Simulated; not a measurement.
# Mn3GaC: a trial structure relaxed, part 2 of 2

Aim: relax Mn3GaC from this start, structure reported for this formula (Pm-3m, No. 221), and see where it ends.

DFT r2SCAN, scalar-relativistic, plane waves, PAW. Earlier steps stand in the parts before.

### 4 The relaxation

File input.yaml:

```yaml
crystal:
  lattice:
    - [3.963158036, 0.0, 0.0]
    - [0.0, 3.963158036, 0.0]
    - [0.0, 0.0, 3.963158036]
  atoms:
    - { symbol: Mn, position: [0.0, 0.5, 0.5], spin: 3.22 }
    - { symbol: Mn, position: [0.5, 0.0, 0.5], spin: 3.22 }
    - { symbol: Mn, position: [0.5, 0.5, 0.0], spin: 3.22 }
    - { symbol: Ga, position: [0.0, 0.0, 0.0], spin: -0.26 }
    - { symbol: C, position: [0.5, 0.5, 0.5], spin: -0.23 }
basis:
  ecutwfc: 500
kpoints:
  mp_grid: { grid: [10, 10, 10] }
hamiltonian:
  xc: r2scan
scf:
  occupations: { method: gaussian, width: 0.1 }
output:
  forces: true
  stress: true
  eigenvalues: true
  populations: true
magnetization:
  spin_polarized: true
relax:
  adjacent_minimum: "off"
  f_tol: 0.01
  max_steps: 80
  cell: { stress_tol: 0.05 }
```

Command:

```console
$ dft run input.yaml --threads 1 --pin off --max-ram 2560MiB --backend cpu --events-out ev --progress --plain --runs-dir out
```

Output (excerpt; [...] marks lines left out):

```text
Warning: RAYON_NUM_THREADS=1 ignored (pool sized by the plan → 1); use --threads N
[...]
Pseudopotentials: kind: paw
Pseudopotential: Mn, paw, valence charge 15, recommended cutoff 500 eV (meta_gga), Mn.paw
Pseudopotential: Ga, paw, valence charge 13, recommended cutoff 500 eV (meta_gga), Ga.paw
Pseudopotential: C, paw, valence charge 4, recommended cutoff 500 eV (meta_gga), C.paw
Functional definition: r2SCAN
[...]
Crystal: 5 atoms, lattice volume = 62.248 Å³
Basis set: ecut = 500 eV, 1575 PW (Γ), exchange–correlation on 120×120×120 points (64 copies of the dense FFT grid, shifted against one another)
Bands: 44, of which v1, the nominal top of the filled ones, is band 31 counted from 1 (30 counted from 0)
Symmetry: 48 space group operations
Space group: Pm-3m (ITA 221), of the structure as read, at distance tolerance 4.0e-5 Å
[...]
  F+E_penalty+E_count = -15754.69335001 eV   max|allowed force component| = 2.180e-29 eV/Å   (the final SCF, on the basis selected at the relaxed cell)
  cell:  # Å, volume = 62.6435 Å³
    - [3.971536570427234, 2.6481536735324493e-34, -3.209883240645393e-35]
    - [2.6481536735324493e-34, 3.971536570427234, -6.419766481290786e-35]
    - [-3.209883240645393e-35, -6.419766481290786e-35, 3.971536570427234]
  atoms:
    - { symbol: Mn, position: [-6.32758334691783e-39, 0.5, 0.5] }
    - { symbol: Mn, position: [0.5, 2.61012813424731e-38, 0.5] }
    - { symbol: Mn, position: [0.5, 0.5, -2.3728437573544266e-39] }
    - { symbol: Ga, position: [-1.3287925037004452e-37, 1.8191802146383124e-38, -1.8191802142147518e-38] }
    - { symbol: C, position: [0.5, 0.5, 0.5] }
--- Löwdin populations: 5 sites ---
  site symbol       q [e]    m [muB]
     0     Mn     14.1568     3.4970
     1     Mn     14.1568     3.4970
     2     Mn     14.1568     3.4970
     3     Ga     14.1669    -0.4788
     4      C      5.0250    -0.3117
  spilling = 0.005445 (of n_electrons = 62.000000)
```

Run time: 4.2 min. Hardware: 1 thread of Intel Xeon Platinum 8175M at 2.50GHz (Skylake/Cascade Lake), shared host; peak memory 0.76 GiB.

Step by step:

```
step  energy from step 1 (eV/cell)  largest force component (eV/Å)  pressure (GPa)  volume (Å³)
   1                        0.0000                          0.0000            0.96        62.25
   2                       -0.0009                          0.0000            0.32        62.51
   3                       -0.0009                          0.0000            0.01        62.64
   4                       -0.0012                          0.0000            0.01        62.64
```

Step 1 is the start. Step 4 repeats the geometry before it on a plane-wave basis chosen anew for that cell, so its energy need not be comparable with the rows above.

|  | before | after | change |
| --- | --- | --- | --- |
| a (Å) | 3.963 | 3.972 | +0.2 % |
| b (Å) | 3.963 | 3.972 | +0.2 % |
| c (Å) | 3.963 | 3.972 | +0.2 % |
| volume (Å³/atom) | 12.45 | 12.53 | +0.6 % |
| shortest distance (Å) | 1.982 | 1.986 | +0.2 % |
| space group (0.01 Å) | Pm-3m | Pm-3m | same |

The run keeps the 48 symmetry operations of the start, so it could not have lowered the symmetry.

Site by site:

| atom | moment in the atom's sphere (μB) | Löwdin electrons |
| --- | --- | --- |
| Mn1 | 2.98 | 14.16 |
| Mn2 | 2.98 | 14.16 |
| Mn3 | 2.98 | 14.16 |
| Ga4 | -0.22 | 14.17 |
| C5 | -0.22 | 5.03 |

The Löwdin counts miss 0.34 of the 62 electrons, which the atomic orbitals do not span, so they are no charges.

### 5 Results

What follows sums up all 2 parts. Changes of volume or cell count from the first structure of part 1.

Formation energies count from the elements, computed with the same settings in runs not shown here.

```
                          quantity                                                                      value
                              cell  a = 3.972 Å, b = 3.972 Å, c = 3.972 Å, α = 90.00°, β = 90.00°, γ = 90.00°
                       space group                                                            Pm-3m (No. 221)
                            volume                                                              12.53 Å³/atom
                   gap on the mesh                                                               none (metal)
formation energy from the elements                                                             -0.216 eV/atom
                    largest moment                                                                    2.98 μB
```

The space group stayed Pm-3m, and from the first guess the volume went from 11.83 to 12.53 Å³/atom. With -0.22 eV/atom it lies under the elements, which doesn't yet make it stable against other compounds of them. Other magnetic orders or occupations could lie lower; they were not searched in full.
